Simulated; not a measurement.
# GeF+ (singlet): one geometry, many settings at distance Ge1–F2 = 1.676 Å

What do other methods and options give for GeF+ (singlet) at this geometry, and how long do they take?

The runs use an electronic-structure code, Gaussian basis; the settings change from run to run.

41 further runs of the same task are left out: 18 for a known fault of the program, 20 that didn't finish, 3 set aside as unsound or not needed.

## (1) What is computed

The geometry derives from a PBE0/def2-TZVP stationary point (not a proven minimum). One bond is set to the value named and the two fragments are kept rigid. No spin-orbit coupling is included. The filled d shell of Ge may be among the frozen orbitals whatever the setting's name suggests; the logs give the count.

2 atoms, charge 1, spin multiplicity 1.

Atoms are counted from 1 here; the program's logs count them from 0.

Bond lengths: Ge1–F2 1.676 Å.

## (2) HF/def2-mTZVP

File in.yaml:

```yaml
crystal:
  periodic: [false, false, false]
  atoms:
    - {symbol: Ge, position_ang: [0.000000, 0.000000, 0.000000]}
    - {symbol: F, position_ang: [0.000000, 0.000000, 1.676300]}
basis:
  gaussian: {orbitals: def2-mTZVP}
total_charge: 1
magnetization: {spin_polarized: false}
hamiltonian: {xc: hf}
output: {orbitals: {seedname: orbitals}}
```

The run is started by

```console
$ dft run in.yaml --threads 1 --pin off --events-out ev --progress --plain --max-ram 2393MiB
```

What it wrote:

```text
Functional definition: HF
  name "HF"
  cite "Fock, Z. Phys. 61, 126 (1930) doi:10.1007/BF01340294"
  parent pbe
  exchange = exact_x
  correlation = 0
486 factors; integrals over basis functions are off by at most 9.1e-4 eV
mean field evaluation 1: about -59164.5306 eV, gradient 7.7e1 eV
mean field evaluation 2: about -59164.6085 eV, gradient 7.6e1 eV
mean field evaluation 4: about -59173.4614 eV, gradient 5.0e0 eV
mean field evaluation 8: about -59173.5701 eV, gradient 5.5e-1 eV
mean field -59173.57166120 eV, -2174.5886492618 hartree, gradient 2.9e-5 eV, S^2 0.000000; 0 other end points of the search recorded, 0 dependent functions left out
reference -59173.57166120 eV, -2174.5886492618 hartree; 20, 20 occupied and 35, 35 virtual orbitals, 486 factors
Total energy: -59173.57166120 eV, -2174.5886492618 hartree
```

It took 0.54 s on 1 thread of Intel Xeon Platinum 8259CL at 2.50GHz, shared host.

## (3) CCSD(T) on RHF/6-31G*

File in.yaml:

```yaml
crystal:
  periodic: [false, false, false]
  atoms:
    - {symbol: Ge, position_ang: [0.000000, 0.000000, 0.000000]}
    - {symbol: F, position_ang: [0.000000, 0.000000, 1.676300]}
basis:
  gaussian: {orbitals: "6-31G*"}
total_charge: 1
magnetization: {spin_polarized: false}
hamiltonian: {pseudopotentials: {relativity: none}}
correlation: {method: ccsd_t, electrons: valence}
scf: {lower_state_search: off}
```

Same command.

What it wrote, shortened:

```text
Functional definition: HF
  name "HF"
  cite "Fock, Z. Phys. 61, 126 (1930) doi:10.1007/BF01340294"
  parent pbe
[...]
435 factors; integrals over basis functions are off by at most 9.5e-4 eV
[...]
mean field -59164.66051856 eV, -2174.2611708097 hartree, gradient 4.2e-6 eV, S^2 0.000000; 0 other end points of the search recorded, 0 dependent functions left out
10 core orbitals not correlated: weight in the atoms' cores, before any rotation towards them, 1.000 or more for the frozen orbitals, at most 0.000 for the correlated occupied ones
reference -59164.66051856 eV, -2174.2611708097 hartree; 10, 10 occupied and 30, 30 virtual orbitals, 435 factors
second order -10.99060527 eV of doubles, -0.00000000 eV of singles
cycle   1  -10.36864778 eV  change    6.2e-1 eV  update   1.1e-1
[...]
cycle  10  -10.82522572 eV  change   -3.5e-6 eV  update   5.0e-6
perturbative correction -0.24151820 eV, -0.0088756303 hartree
Total energy: -59175.72726248 eV, -2174.6678661476 hartree
Checks for a lower state left out: stability, starts, cluster_reference, orbital_swaps, neighbouring_geometries, increment
```

Run time: 0.93 s. Hardware: 1 thread of Intel Xeon Platinum 8259CL at 2.50GHz, shared host.

From the report: correlation -11.0667 eV; T1 0.018; largest double amplitude 0.08.

## (4) CASCI(6,5)/cc-pVDZ

File in.yaml:

```yaml
crystal:
  periodic: [false, false, false]
  atoms:
    - {symbol: Ge, position_ang: [0.000000, 0.000000, 0.000000]}
    - {symbol: F, position_ang: [0.000000, 0.000000, 1.676300]}
basis:
  gaussian: {orbitals: cc-pVDZ}
total_charge: 1
correlation: {active_space: {window: {electrons: 6, orbitals: 5}, fixed_orbitals: true}}
```

Launched as before.

What it wrote:

```text
Functional definition: HF
  name "HF"
  cite "Fock, Z. Phys. 61, 126 (1930) doi:10.1007/BF01340294"
  parent pbe
  exchange = exact_x
  correlation = 0
460 factors; integrals over basis functions are off by at most 9.0e-4 eV
mean field evaluation 1: about -59162.9386 eV, gradient 7.0e1 eV
mean field evaluation 2: about -59163.0337 eV, gradient 6.9e1 eV
mean field evaluation 4: about -59171.4752 eV, gradient 3.4e0 eV
mean field evaluation 8: about -59171.5771 eV, gradient 3.4e-1 eV
mean field -59171.57785375 eV, -2174.5153781894 hartree, gradient 4.8e-6 eV, S^2 0.000000; 0 other end points of the search recorded, 0 dependent functions left out
reference -59171.57785375 eV, -2174.5153781894 hartree; 20, 20 occupied and 21, 21 virtual orbitals, 460 factors
state -59171.95651307 eV, -2174.5292936625 hartree
Total energy: -59171.95651307 eV, -2174.5292936625 hartree
```

Wall time 0.54 s (1 thread of Intel Xeon Platinum 8259CL at 2.50GHz, shared host).

From the report: 28 determinants; active occupations 2.00, 2.00, 1.96, 0.02, 0.02.

## (5) HF/cc-pVDZ

in.yaml, as its differences from that of step 4:

```diff
@@ -8,2 +8,4 @@
 total_charge: 1
-correlation: {active_space: {window: {electrons: 6, orbitals: 5}, fixed_orbitals: true}}
+magnetization: {spin_polarized: true, initial_magnetization: 0}
+hamiltonian: {xc: hf, pseudopotentials: {relativity: none}}
+output: {orbitals: {seedname: orbitals}}
```

Launched as before.

What it wrote:

```text
Functional definition: HF
  name "HF"
  cite "Fock, Z. Phys. 61, 126 (1930) doi:10.1007/BF01340294"
  parent pbe
  exchange = exact_x
  correlation = 0
460 factors; integrals over basis functions are off by at most 9.0e-4 eV
mean field evaluation 1: about -59162.9274 eV, gradient 4.9e1 eV
mean field evaluation 2: about -59162.9309 eV, gradient 4.9e1 eV
mean field evaluation 4: about -59171.5238 eV, gradient 2.5e0 eV
mean field evaluation 8: about -59171.5779 eV, gradient 1.0e-3 eV
mean field evaluation 16: about -59168.9168 eV, gradient 6.7e0 eV
mean field -59171.57785375 eV, -2174.5153781894 hartree, gradient 6.8e-6 eV, S^2 0.000000; 0 other end points of the search recorded, 0 dependent functions left out
reference -59171.57785375 eV, -2174.5153781894 hartree; 20, 20 occupied and 21, 21 virtual orbitals, 460 factors
Total energy: -59171.57785375 eV, -2174.5153781894 hartree
```

Run time: 0.84 s. Hardware: 1 thread of Intel Xeon Platinum 8259CL at 2.50GHz, shared host.

From the report: ⟨S²⟩ of the determinant 0.000 (pure singlet: 0.00).

## (6) MRCISD+Q(4,3)/6-31G

File in.yaml:

```yaml
crystal:
  periodic: [false, false, false]
  atoms:
    - {symbol: Ge, position_ang: [0.000000, 0.000000, 0.000000]}
    - {symbol: F, position_ang: [0.000000, 0.000000, 1.676300]}
basis:
  gaussian: {orbitals: 6-31G}
total_charge: 1
hamiltonian: {pseudopotentials: {relativity: none}}
correlation: {method: fic_mrcisd_q, electrons: outside_noble_gas, active_space: {window: {electrons: 4, orbitals: 3}}}
```

Launched as before.

What it wrote, shortened:

```text
Functional definition: HF
  name "HF"
  cite "Fock, Z. Phys. 61, 126 (1930) doi:10.1007/BF01340294"
  parent pbe
[...]
330 factors; integrals over basis functions are off by at most 6.1e-4 eV
[...]
mean field -59162.59192982 eV, -2174.1851515758 hartree, gradient 1.9e-6 eV, S^2 0.000000; 0 other end points of the search recorded, 0 dependent functions left out
reference -59162.59192982 eV, -2174.1851515758 hartree; 20, 20 occupied and 18, 18 virtual orbitals, 330 factors
state -59163.09475133 eV, -2174.2036299256 hartree
contracted CI cycle   1: correlation 0.00000000 eV, 0.0000000000 hartree, residual 2.03e1 eV
contracted CI cycle   2: correlation -3.62741120 eV, -0.1333049027 hartree, residual 4.49e0 eV
contracted CI cycle   3: correlation -3.96684758 eV, -0.1457789599 hartree, residual 2.02e0 eV
[...]
contracted CI cycle   3: correlation -4.12593517 eV, -0.1516253207 hartree, residual 1.66e0 eV
contracted CI cycle   4: correlation -4.16993600 eV, -0.1532423214 hartree, residual 4.70e-1 eV
contracted CI cycle   5: correlation -4.17378324 eV, -0.1533837049 hartree, residual 1.75e-1 eV
contracted CI cycle   6: correlation -4.17426643 eV, -0.1534014619 hartree, residual 5.42e-2 eV
contracted CI cycle   7: correlation -4.17431289 eV, -0.1534031691 hartree, residual 1.68e-2 eV
contracted CI cycle   8: correlation -4.17431719 eV, -0.1534033271 hartree, residual 5.49e-3 eV
contracted CI cycle   9: correlation -4.17431765 eV, -0.1534033443 hartree, residual 1.87e-3 eV
contracted CI cycle  10: correlation -4.17431770 eV, -0.1534033461 hartree, residual 5.91e-4 eV
state -59162.94969622 eV, -2174.1982992485 hartree; corrected -59167.36395502 eV, -2174.3605202674 hartree
state -59163.09475133 eV, -2174.2036299256 hartree; corrected -59167.40535707 eV, -2174.3620417647 hartree
[...]
Total energy: -59167.40535707 eV, -2174.3620417647 hartree
```

It took 3.1 s on 1 thread of Intel Xeon Platinum 8259CL at 2.50GHz, shared host.

From the report: 9 determinants; active occupations 2.00, 1.98, 0.02.

## (7) CCSD(T) on UHF/cc-pVDZ

File in.yaml:

```yaml
crystal:
  periodic: [false, false, false]
  atoms:
    - {symbol: Ge, position_ang: [0.000000, 0.000000, 0.000000]}
    - {symbol: F, position_ang: [0.000000, 0.000000, 1.676300]}
basis:
  gaussian: {orbitals: cc-pVDZ}
total_charge: 1
magnetization: {spin_polarized: true, initial_magnetization: 0}
correlation: {method: ccsd_t, electrons: outside_noble_gas}
scf: {lower_state_search: off}
output: {forces: true}
```

Same command.

What it wrote, shortened:

```text
Functional definition: HF
  name "HF"
  cite "Fock, Z. Phys. 61, 126 (1930) doi:10.1007/BF01340294"
  parent pbe
[...]
460 factors; integrals over basis functions are off by at most 9.0e-4 eV
[...]
mean field -59171.57785375 eV, -2174.5153781894 hartree, gradient 1.7e-6 eV, S^2 0.000000; 0 other end points of the search recorded, 0 dependent functions left out
15 core orbitals not correlated: weight in the atoms' cores, before any rotation towards them, 0.949 or more for the frozen orbitals, at most 0.050 for the correlated occupied ones
reference -59171.57785375 eV, -2174.5153781894 hartree; 5, 5 occupied and 21, 21 virtual orbitals, 460 factors
second order -6.75905263 eV of doubles, -0.00000000 eV of singles
cycle   1  -6.69052662 eV  change    6.9e-2 eV  update   1.0e-1
[...]
cycle  12  -7.02768099 eV  change   -7.1e-7 eV  update   3.8e-7
perturbative correction -0.17242298 eV, -0.0063364275 hartree
[...]
Total energy: -59178.77795771 eV, -2174.7799771296 hartree
Atom 0 at     0.000000     0.000000     0.000000 Å, force    -0.000000    -0.000000    -1.316017 eV/Å
Atom 1 at     0.000000     0.000000     1.676300 Å, force     0.000000     0.000000     1.316017 eV/Å
Dipole moment:     0.000000     0.000000    -0.590726 e Å
Checks for a lower state left out: starts, cluster_reference, orbital_swaps, neighbouring_geometries, increment
```

Wall time 2.2 s (1 thread of Intel Xeon Platinum 8259CL at 2.50GHz, shared host).

From the report: ⟨S²⟩ of the determinant 0.000 (pure singlet: 0.00); correlation -7.2001 eV; T1 0.024; largest double amplitude 0.09.

## (8) All runs side by side

Where basis and cores are those of an earlier RCCSDTQ/cc-pVDZ run (-59178.8079 eV), and the state is the same kind, the miss against it is given.

| level | correlated | functions | energy (eV) | from RCCSDTQ (meV) | time |
| --- | --- | --- | --- | --- | --- |
| HF/def2-mTZVP |  | 55 | -59173.5717 |  | 0.54 s |
| CCSD(T) on RHF/6-31G* | valence | 50 | -59175.7273 |  | 0.93 s |
| CASCI(6,5)/cc-pVDZ |  | 41 | -59171.9565 | 6851.4 | 0.54 s |
| HF/cc-pVDZ |  | 41 | -59171.5779 |  | 0.84 s |
| MRCISD+Q(4,3)/6-31G | outside noble gas | 38 | -59167.4054 |  | 3.1 s |
| CCSD(T) on UHF/cc-pVDZ | outside noble gas | 41 | -59178.7780 | 30.0 | 2.2 s |

## (9) Outcome

```
quantity                       value
    runs                           6
quickest       HF/def2-mTZVP, 0.54 s
 slowest  MRCISD+Q(4,3)/6-31G, 3.1 s
```

Total energies in different bases, with other cores or another treatment of relativity can't be set against each other. MRCISD+Q(4,3)/6-31G took 6 times as long as HF/def2-mTZVP; the jobs differ in more than the method. Hartree-Fock, CASSCF and CASCI lack dynamic correlation by design.
